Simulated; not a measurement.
# Ag2CO3: gradients and densities at the nuclei, part 4 of 4

What field gradients would nuclear probes meet in Ag2CO3? The gradients are computed first, then checked by further runs. The cell is a computed entry of the Materials Project. Planned: a single point, then r2SCAN, then a check of total_charge with xc with lower_state_search, then PBE, rigid cores.

DFT, PBE, plane-wave PAW, default files, scalar-relativistic, as far as a step names no other.

### 5 Cores kept from responding

input.yaml

```yaml
crystal:
  lattice:
    - [9.2817507166, 0.0, 0.0]
    - [-4.6408753583, 8.0382319122, 0.0]
    - [0.0, 0.0, 6.07890833]
  atoms:
    - { symbol: Ag, position: [0.01791269, 0.66867446, 0.49504075] }
    - { symbol: Ag, position: [0.98208731, 0.65076177, 0.99504075] }
    - { symbol: Ag, position: [0.33132554, 0.34923823, 0.49504075] }
    - { symbol: Ag, position: [0.30314796, 0.96914757, 0.28192713] }
    - { symbol: Ag, position: [0.03085243, 0.33400039, 0.28192713] }
    - { symbol: Ag, position: [0.66599961, 0.69685204, 0.28192713] }
    - { symbol: Ag, position: [0.69685204, 0.66599961, 0.78192713] }
    - { symbol: Ag, position: [0.65076177, 0.98208731, 0.49504075] }
    - { symbol: Ag, position: [0.96914757, 0.30314796, 0.78192713] }
    - { symbol: Ag, position: [0.33400039, 0.03085243, 0.78192713] }
    - { symbol: Ag, position: [0.34923823, 0.33132554, 0.99504075] }
    - { symbol: Ag, position: [0.66867446, 0.01791269, 0.99504075] }
    - { symbol: C, position: [0.0, 0.0, 0.87782375] }
    - { symbol: C, position: [0.3333333333, 0.6666666667, 0.72701404] }
    - { symbol: C, position: [0.6666666667, 0.3333333333, 0.22701404] }
    - { symbol: C, position: [0.0, 0.0, 0.37782375] }
    - { symbol: C, position: [0.6666666667, 0.3333333333, 0.71301367] }
    - { symbol: C, position: [0.3333333333, 0.6666666667, 0.21301367] }
    - { symbol: O, position: [0.9218558, 0.84012158, 0.37732797] }
    - { symbol: O, position: [0.4187515, 0.82654913, 0.21346095] }
    - { symbol: O, position: [0.40779763, 0.5812485, 0.21346095] }
    - { symbol: O, position: [0.73065013, 0.23762721, 0.22865872] }
    - { symbol: O, position: [0.5812485, 0.40779763, 0.71346095] }
    - { symbol: O, position: [0.84012158, 0.9218558, 0.87732797] }
    - { symbol: O, position: [0.76237279, 0.49302292, 0.22865872] }
    - { symbol: O, position: [0.91826578, 0.0781442, 0.37732797] }
    - { symbol: O, position: [0.08173422, 0.15987842, 0.87732797] }
    - { symbol: O, position: [0.59220237, 0.17345087, 0.71346095] }
    - { symbol: O, position: [0.17345087, 0.59220237, 0.21346095] }
    - { symbol: O, position: [0.82654913, 0.4187515, 0.71346095] }
    - { symbol: O, position: [0.0781442, 0.91826578, 0.87732797] }
    - { symbol: O, position: [0.50697708, 0.26934987, 0.22865872] }
    - { symbol: O, position: [0.26934987, 0.50697708, 0.72865872] }
    - { symbol: O, position: [0.15987842, 0.08173422, 0.37732797] }
    - { symbol: O, position: [0.23762721, 0.73065013, 0.72865872] }
    - { symbol: O, position: [0.49302292, 0.76237279, 0.72865872] }
kpoints:
  mp_grid: { grid: [3, 3, 4] }
scf:
  occupations: { method: fermi_dirac, width: 0.02 }
hamiltonian:
  xc: pbe
  pseudopotentials: { kind: paw, frozen_core: stored }
output:
  forces: true
  stress: true
  populations: true
  efg: { quadrupole_moments_barn: { O: -0.02558 }, contact_densities: true }
  write_density: true
  write_potential: true
  elf: true
  volumetric_format: npy
```

Command:

```console
$ dft run input.yaml --threads 1 --pin off --max-ram 3072MiB --backend cpu --events-out ev --progress --plain --runs-dir out
```

Standard output:

```text
Warning: RAYON_NUM_THREADS=1 ignored (pool sized by the plan → 1); use --threads N
Ag: output.efg is read without spin–orbit coupling, which moves field gradients at and beside such atoms by some per cent and up to a factor of two; PAW files take it under magnetization.noncollinear and magnetization.spin_orbit
Engine: dft, aarch64-unknown-linux-gnu
Pseudopotentials: kind: paw
Pseudopotential: Ag, paw, valence charge 19, recommended cutoff 420 eV (normal), Ag.paw
Pseudopotential: C, paw, valence charge 4, recommended cutoff 420 eV (normal), C.paw
Pseudopotential: O, paw, valence charge 6, recommended cutoff 420 eV (normal), O.paw
Functional definition: PBE
  parameter kappa = 0.804
  parameter beta = 0.06672455060314922
  exchange = pbe_x(kappa = kappa, mu = beta*pi^2/3)
  correlation = pbe_c(beta = beta)
Crystal: 36 atoms, lattice volume = 453.540 Å³
Basis set: ecut = 420 eV, 8913 PW (Γ), exchange–correlation on 128×128×90 points (8 copies of the dense FFT grid, shifted against one another)
Bands: 216, of which v1, the nominal top of the filled ones, is band 180 counted from 1 (179 counted from 0)
Symmetry: 6 space group operations
Space group: P31c (ITA 159), of the structure as read, at distance tolerance 7.7e-5 Å
k-points: 10 of 36 (time reversal used)
Non-local potential: Ag, projectors of the file, l = 0: 3, l = 1: 2, l = 2: 2, l = 3: 1
Non-local potential: C, projectors of the file, l = 0: 2, l = 1: 2, l = 2: 1
Non-local potential: O, projectors of the file, l = 0: 2, l = 1: 2, l = 2: 1
PAW form: soft (Blöchl's): semilocal exchange-correlation on the pseudo side does not see the compensation charge
PAW one-centre angular grid: Ag, 590 points (default); XC on 64 Gauss nodes
PAW one-centre angular grid: C, 110 points (default); XC on 64 Gauss nodes
PAW one-centre angular grid: O, 110 points (default); XC on 64 Gauss nodes
Initial density: superposition of atomic densities (neutral atoms: chi_scale 0, normalization atom), corrected by the library's trained network
Initial wavefunctions: pseudopotential atomic-orbital guess
Functional: x = pbe(κ = 0.804, μ = 0.2195149727645171), c = pbe(β = 0.06672455060314922)
SCF iter   1: F=—  HF=-102786.918633 eV  |F-HF|=—  |Δ(HF+E_count)|=         —  Δρ=4.15e-3  dr2=1.04e-1  ethr=1.77e-3  ⟨swp⟩=5.9  Hψ=7378  notcnv=0  defer=231
preconditioner: auto → Resta (q_TF=auto, 2.625 Å⁻¹)  ε∞=6.4  [insulator: Δε(μ)=0.898 eV  Ē_g=12.193 eV  σ=0.020 eV  W_gap=1.00  n_scr=148 (ndim 8)  ℏωp=28.3 eV  f_vac=0.031  D(μ)=0.00/eV (n_scr^D=0)  ε∞_Penn≈6.4]
SCF iter   2: F=—  HF=-102786.909629 eV  |F-HF|=—  |Δ(HF+E_count)|=   9.00e-3  Δρ=1.67e-3  dr2=1.60e-2  ethr=2.88e-5  ⟨swp⟩=2.0  Hψ=3832  notcnv=0  defer=292
SCF iter   3: F=—  HF=-102786.907960 eV  |F-HF|=—  |Δ(HF+E_count)|=   1.67e-3  Δρ=5.84e-4  dr2=2.46e-3  ethr=4.45e-6  ⟨swp⟩=2.0  Hψ=3064  notcnv=0  defer=292
SCF iter   4: F=—  HF=-102786.907697 eV  |F-HF|=—  |Δ(HF+E_count)|=   2.63e-4  Δρ=2.54e-4  dr2=3.21e-4  ethr=6.83e-7  ⟨swp⟩=2.0  Hψ=3148  notcnv=0  defer=292
SCF iter   5: F=—  HF=-102786.907646 eV  |F-HF|=—  |Δ(HF+E_count)|=   5.16e-5  Δρ=1.07e-4  dr2=4.80e-5  ethr=8.91e-8  ⟨swp⟩=2.0  Hψ=3176  notcnv=0  defer=292
SCF iter   6: F=—  HF=-102786.908030 eV  |F-HF|=—  |Δ(HF+E_count)|=   3.85e-4  Δρ=3.68e-5  dr2=6.16e-6  ethr=1.33e-8  ⟨swp⟩=2.0  Hψ=3148  notcnv=0  defer=292
SCF iter   7: F=—  HF=-102786.908034 eV  |F-HF|=—  |Δ(HF+E_count)|=   3.39e-6  Δρ=1.17e-5  dr2=6.62e-7  ethr=1.71e-9  ⟨swp⟩=2.0  Hψ=3165  notcnv=0  defer=292
SCF iter   8: F=—  HF=-102786.908034 eV  |F-HF|=—  |Δ(HF+E_count)|=   3.74e-7  Δρ=7.59e-6  dr2=1.94e-7  ethr=2.78e-11  ⟨swp⟩=16.9  Hψ=15933  notcnv=0
SCF iter   9: F=-102786.908034 eV  HF=-102786.908034 eV  |F-HF|=5.85e-9  |Δ(HF+E_count)|=   5.03e-9  Δρ=2.01e-6  dr2=1.32e-8  ethr=2.78e-11  ⟨swp⟩=8.0  Hψ=12279  notcnv=0
SCF 1 converged in 9 iterations: F = -102786.908034 eV  dr2 = 1.32e-8
SCF converged after 9 iterations
Free energy (F): -102786.908034 eV
Harris-Foulkes:  -102786.908034 eV  (|F-HF|=5.85e-9)
Internal energy: -102786.908034 eV  (E = F + TS)
E sigma→0 (E₀):  -102786.908034 eV
Fermi energy:    10.029333 eV
--- Per-component energies (eV) ---
  E_band       = -4247.186698
  E_kinetic    = 10038.836012
  E_local      = -40227.377580  (includes V_loc(G=0)·N_el)
  E_nonlocal   = 2033.688529
  E_hartree    = 17205.198659
  E_xc         = -3802.828855
  E_vxc        = -4827.171612  (∫ρ·V_xc dr)
  E_paw        = -50302.956543  (= ΣΔE_a)
  E_vpaw       = -5675.611506  (= ΣTr[D̂ρ^β])
  E_aug_tail   = 0.048065  (compensation charges beyond the density's cutoff)
  E_ewald      = -37731.516321
  E_smearing   = -0.000000  (= −TS)
  E_closure    = -0.000000  (closes the sum)
  Σ components = -102786.908034   (vs F -102786.908034, Δ=0.00e0)
--- Forces (eV/Å), atoms counted from 1 ---
  atom   1  Ag     0.01972871     0.00691576     0.00586181
  atom   2  Ag    -0.01585358    -0.01362768     0.00586181
  atom   3  Ag    -0.01585358     0.01362768     0.00586181
  atom   4  Ag    -0.01329055    -0.03976746    -0.00577373
  atom   5  Ag     0.04108491     0.00837377    -0.00577373
  atom   6  Ag    -0.02779435     0.03139369    -0.00577373
  atom   7  Ag     0.04108491    -0.00837377    -0.00577373
  atom   8  Ag    -0.00387513    -0.02054344     0.00586181
  atom   9  Ag    -0.02779435    -0.03139369    -0.00577373
  atom  10  Ag    -0.01329055     0.03976746    -0.00577373
  atom  11  Ag     0.01972871    -0.00691576     0.00586181
  atom  12  Ag    -0.00387513     0.02054344     0.00586181
  atom  13  C      0.00000000    -0.00000000    -0.00211664
  atom  14  C     -0.00000000     0.00000000    -0.05263004
  atom  15  C     -0.00000000    -0.00000000    -0.05263004
  atom  16  C      0.00000000     0.00000000    -0.00211664
  atom  17  C      0.00000000     0.00000000     0.02462764
  atom  18  C      0.00000000    -0.00000000     0.02462764
  atom  19  O      0.02226348    -0.24513672    -0.00148603
  atom  20  O      0.03812491     0.27997493    -0.01470281
  atom  21  O      0.22340295    -0.17300461    -0.01470281
  atom  22  O      0.24814709    -0.13524830     0.02614068
  atom  23  O     -0.26152786     0.10697032    -0.01470281
  atom  24  O     -0.22342637    -0.10328762    -0.00148603
  atom  25  O     -0.00694508     0.28252584     0.02614068
  atom  26  O     -0.22342637     0.10328762    -0.00148603
  atom  27  O      0.02226348     0.24513672    -0.00148603
  atom  28  O      0.03812491    -0.27997493    -0.01470281
  atom  29  O     -0.26152786    -0.10697032    -0.01470281
  atom  30  O      0.22340295     0.17300461    -0.01470281
  atom  31  O      0.20116289    -0.14184911    -0.00148603
  atom  32  O     -0.24120201    -0.14727753     0.02614068
  atom  33  O     -0.00694508    -0.28252584     0.02614068
  atom  34  O      0.20116289     0.14184911    -0.00148603
  atom  35  O     -0.24120201     0.14727753     0.02614068
  atom  36  O      0.24814709     0.13524830     0.02614068
  max |Σ_I F_I| component: 1.49e-6 eV/Å
--- Stress (GPa, compression-positive) ---
        5.989821       0.000000       0.000000
        0.000000       5.989821       0.000000
        0.000000       0.000000       4.108575
  P = ⅓ Tr σ = 5.3627 GPa (53.627 kbar)
--- PAW observables at the nuclei: V_zz in 10²¹ V/m², potentials from the cell's mean, atoms counted from 1 ---
  atom   1  Ag V_zz =    -5.699175   η = 0.6500   by run symmetry: allowed
            electrostatic potential = -7476.531435 V   contact ρ = 948342.811042 e/Å³
  atom   2  Ag V_zz =    -5.699175   η = 0.6500   by run symmetry: allowed
            electrostatic potential = -7476.531435 V   contact ρ = 948342.811038 e/Å³
  atom   3  Ag V_zz =    -5.699175   η = 0.6500   by run symmetry: allowed
            electrostatic potential = -7476.531435 V   contact ρ = 948342.811038 e/Å³
  atom   4  Ag V_zz =   +11.178185   η = 0.9695   by run symmetry: allowed
            electrostatic potential = -7476.069263 V   contact ρ = 948374.448389 e/Å³
  atom   5  Ag V_zz =   +11.178185   η = 0.9695   by run symmetry: allowed
            electrostatic potential = -7476.069263 V   contact ρ = 948374.448387 e/Å³
  atom   6  Ag V_zz =   +11.178185   η = 0.9695   by run symmetry: allowed
            electrostatic potential = -7476.069263 V   contact ρ = 948374.448387 e/Å³
  atom   7  Ag V_zz =   +11.178185   η = 0.9695   by run symmetry: allowed
            electrostatic potential = -7476.069263 V   contact ρ = 948374.448387 e/Å³
  atom   8  Ag V_zz =    -5.699175   η = 0.6500   by run symmetry: allowed
            electrostatic potential = -7476.531435 V   contact ρ = 948342.811037 e/Å³
  atom   9  Ag V_zz =   +11.178185   η = 0.9695   by run symmetry: allowed
            electrostatic potential = -7476.069263 V   contact ρ = 948374.448387 e/Å³
  atom  10  Ag V_zz =   +11.178185   η = 0.9695   by run symmetry: allowed
            electrostatic potential = -7476.069263 V   contact ρ = 948374.448389 e/Å³
  atom  11  Ag V_zz =    -5.699175   η = 0.6500   by run symmetry: allowed
            electrostatic potential = -7476.531435 V   contact ρ = 948342.811042 e/Å³
  atom  12  Ag V_zz =    -5.699175   η = 0.6500   by run symmetry: allowed
            electrostatic potential = -7476.531435 V   contact ρ = 948342.811037 e/Å³
  atom  13  C  V_zz =    +1.931104   η = 0.0000   by run symmetry: allowed
            electrostatic potential = -412.789276 V   contact ρ = 867.024136 e/Å³
  atom  14  C  V_zz =    +2.190248   η = 0.0000   by run symmetry: allowed
            electrostatic potential = -413.398467 V   contact ρ = 867.145540 e/Å³
  atom  15  C  V_zz =    +2.190248   η = 0.0000   by run symmetry: allowed
            electrostatic potential = -413.398467 V   contact ρ = 867.145540 e/Å³
  atom  16  C  V_zz =    +1.931104   η = 0.0000   by run symmetry: allowed
            electrostatic potential = -412.789276 V   contact ρ = 867.024136 e/Å³
  atom  17  C  V_zz =    +1.960827   η = 0.0000   by run symmetry: allowed
            electrostatic potential = -412.774604 V   contact ρ = 867.072969 e/Å³
  atom  18  C  V_zz =    +1.960827   η = 0.0000   by run symmetry: allowed
            electrostatic potential = -412.774604 V   contact ρ = 867.072969 e/Å³
  atom  19  O  V_zz =   +12.334204   η = 0.4707   by run symmetry: allowed   C_q = -7.6290 MHz
            electrostatic potential = -623.506361 V   contact ρ = 2156.667475 e/Å³
  atom  20  O  V_zz =   +12.343414   η = 0.4406   by run symmetry: allowed   C_q = -7.6347 MHz
            electrostatic potential = -623.511835 V   contact ρ = 2156.854381 e/Å³
  atom  21  O  V_zz =   +12.343414   η = 0.4406   by run symmetry: allowed   C_q = -7.6347 MHz
            electrostatic potential = -623.511835 V   contact ρ = 2156.854381 e/Å³
  atom  22  O  V_zz =   +12.331494   η = 0.7591   by run symmetry: allowed   C_q = -7.6273 MHz
            electrostatic potential = -624.325438 V   contact ρ = 2157.127993 e/Å³
  atom  23  O  V_zz =   +12.343414   η = 0.4406   by run symmetry: allowed   C_q = -7.6347 MHz
            electrostatic potential = -623.511835 V   contact ρ = 2156.854381 e/Å³
  atom  24  O  V_zz =   +12.334204   η = 0.4707   by run symmetry: allowed   C_q = -7.6290 MHz
            electrostatic potential = -623.506361 V   contact ρ = 2156.667475 e/Å³
  atom  25  O  V_zz =   +12.331494   η = 0.7591   by run symmetry: allowed   C_q = -7.6273 MHz
            electrostatic potential = -624.325438 V   contact ρ = 2157.127993 e/Å³
  atom  26  O  V_zz =   +12.334204   η = 0.4707   by run symmetry: allowed   C_q = -7.6290 MHz
            electrostatic potential = -623.506361 V   contact ρ = 2156.667475 e/Å³
  atom  27  O  V_zz =   +12.334204   η = 0.4707   by run symmetry: allowed   C_q = -7.6290 MHz
            electrostatic potential = -623.506361 V   contact ρ = 2156.667475 e/Å³
  atom  28  O  V_zz =   +12.343414   η = 0.4406   by run symmetry: allowed   C_q = -7.6347 MHz
            electrostatic potential = -623.511835 V   contact ρ = 2156.854381 e/Å³
  atom  29  O  V_zz =   +12.343414   η = 0.4406   by run symmetry: allowed   C_q = -7.6347 MHz
            electrostatic potential = -623.511835 V   contact ρ = 2156.854381 e/Å³
  atom  30  O  V_zz =   +12.343414   η = 0.4406   by run symmetry: allowed   C_q = -7.6347 MHz
            electrostatic potential = -623.511835 V   contact ρ = 2156.854381 e/Å³
  atom  31  O  V_zz =   +12.334204   η = 0.4707   by run symmetry: allowed   C_q = -7.6290 MHz
            electrostatic potential = -623.506361 V   contact ρ = 2156.667475 e/Å³
  atom  32  O  V_zz =   +12.331494   η = 0.7591   by run symmetry: allowed   C_q = -7.6273 MHz
            electrostatic potential = -624.325438 V   contact ρ = 2157.127993 e/Å³
  atom  33  O  V_zz =   +12.331494   η = 0.7591   by run symmetry: allowed   C_q = -7.6273 MHz
            electrostatic potential = -624.325438 V   contact ρ = 2157.127993 e/Å³
  atom  34  O  V_zz =   +12.334204   η = 0.4707   by run symmetry: allowed   C_q = -7.6290 MHz
            electrostatic potential = -623.506361 V   contact ρ = 2156.667475 e/Å³
  atom  35  O  V_zz =   +12.331494   η = 0.7591   by run symmetry: allowed   C_q = -7.6273 MHz
            electrostatic potential = -624.325438 V   contact ρ = 2157.127993 e/Å³
  atom  36  O  V_zz =   +12.331494   η = 0.7591   by run symmetry: allowed   C_q = -7.6273 MHz
            electrostatic potential = -624.325438 V   contact ρ = 2157.127993 e/Å³
--- Band table (eV; the first three rows and the last of 10) ---
[... 4 lines left out ...]
--- Löwdin populations: 36 sites ---
  site symbol       q [e]
     0     Ag     18.3257
     1     Ag     18.3257
     2     Ag     18.3257
     3     Ag     18.3633
     4     Ag     18.3633
     5     Ag     18.3633
     6     Ag     18.3633
     7     Ag     18.3257
     8     Ag     18.3633
     9     Ag     18.3633
    10     Ag     18.3257
    11     Ag     18.3257
    12      C      3.2994
    13      C      3.3034
    14      C      3.3034
    15      C      3.2994
    16      C      3.2925
    17      C      3.2925
    18      O      6.5464
    19      O      6.5494
    20      O      6.5494
    21      O      6.5880
    22      O      6.5494
    23      O      6.5464
    24      O      6.5880
    25      O      6.5464
    26      O      6.5464
    27      O      6.5494
    28      O      6.5494
    29      O      6.5494
    30      O      6.5464
    31      O      6.5880
    32      O      6.5880
    33      O      6.5464
    34      O      6.5880
    35      O      6.5880
  spilling = 0.005477 (of n_electrons = 360.000000)
```

Wall time 5.1 min (1 thread of an Arm CPU, shared host); peak memory 1.3 GiB.

State: gap on the mesh 0.89 eV, largest force 0.284 eV/Å, pressure 5.4 GPa.

Against step 2 (V_zz in 10²¹ V/m²):

```tsv
site	atoms	V_zz, PBE	V_zz, PBE, rigid cores	η, PBE	η, PBE, rigid cores
Ag1	1, 2, 3, …	-6.32	-5.70	0.67	0.65
Ag4	4, 5, 6, …	12.11	11.18	0.93	0.97
C13	13, 16	1.95	1.93	0.00	0.00
C14	14, 15	2.19	2.19	0.00	0.00
C17	17, 18	1.97	1.96	0.00	0.00
O19	19, 24, 26, …	11.97	12.33	0.47	0.47
O20	20, 21, 23, …	11.98	12.34	0.45	0.44
O22	22, 25, 32, …	11.97	12.33	0.77	0.76
```

The sizes of the gradients above 0.15 moved by 3 % in the median, 10 % at the site that moves most (small gradients counted from 0.15; Ag1, -6.32 to -5.70). With rigid cores the core electrons don't respond to the crystal's field.

### 6 Spectra that follow from step 2

¹⁷O (I = 5/2, Q = -25.58 mb) in zero field: pure quadrupole lines, for atoms at rest. Strengths are squared matrix elements for a powder, against the strongest line of the same site.

```tsv
site	count	line (MHz)	strength
O19	6	1.36	1.00
O19	6	2.13	0.75
O19	6	3.49	0.03
O20	6	1.33	1.00
O20	6	2.15	0.73
O20	6	3.47	0.03
O22	6	1.67	1.00
O22	6	2.04	0.88
O22	6	3.70	0.06
```

### 7 What came out

What follows sums up all 4 parts.

| quantity | value |
| --- | --- |
| state (step 2) | gap on the mesh 0.89 eV, largest force 0.284 eV/Å, pressure 5.4 GPa |
| V_zz by site, step 2 (10²¹ V/m²) | Ag1 -6.32, Ag4 12.11, C13 1.95, C14 2.19, C17 1.97, O19 11.97, O20 11.98, O22 11.97 |
| largest C_Q in size, step 2 | 7.41 MHz, ¹⁷O at O20 |
| step 3 (functional r2SCAN) against step 2 | 23 % in the median, 30 % at the site that moves most (small gradients counted from 0.15; C13, 1.95 to 2.52), with a change of sign at Ag4 (η is near 1 before and after, so this only swaps two nearly equal components) |
| step 4 (total_charge = -1, hamiltonian.xc = rpbe, scf.lower_state_search = standard) against step 2 | 2.4 % in the median, 14 % at the site that moves most (small gradients counted from 0.15; Ag4, 12.11 to -13.83), with a change of sign at Ag4 (η is near 1 before and after, so this only swaps two nearly equal components) |
| step 5 (cores kept from responding) against step 2 | 3 % in the median, 10 % at the site that moves most (small gradients counted from 0.15; Ag1, -6.32 to -5.70) |

In words: The largest gradient sits at Ag4 (3 O at 2.12–2.49 Å; also 3 O at 3.11–3.17 Å). With so small a gap the gradients can converge slowly in k; no denser mesh was tried here. The atoms are not relaxed at this level (largest force 0.28 eV/Å). Between PBE and r2SCAN the gradients differ by up to 30 % in size. Going from PBE to PBE, rigid cores moves the gradients by up to 10 % at the worst site (3 % in the median). The ¹⁷O zero-field lines reach up to 3.70 MHz, for nuclei at rest; thermal motion mostly lowers such lines a little. At this cell the PBE pressure is 5 GPa, so with PBE the cell would grow if it were relaxed. The program warns that gradients near heavy atoms lack spin–orbit coupling.

The gaps are Kohn-Sham values of a semilocal functional, not quasiparticle or optical gaps. Such gaps usually fall short of the measured ones.
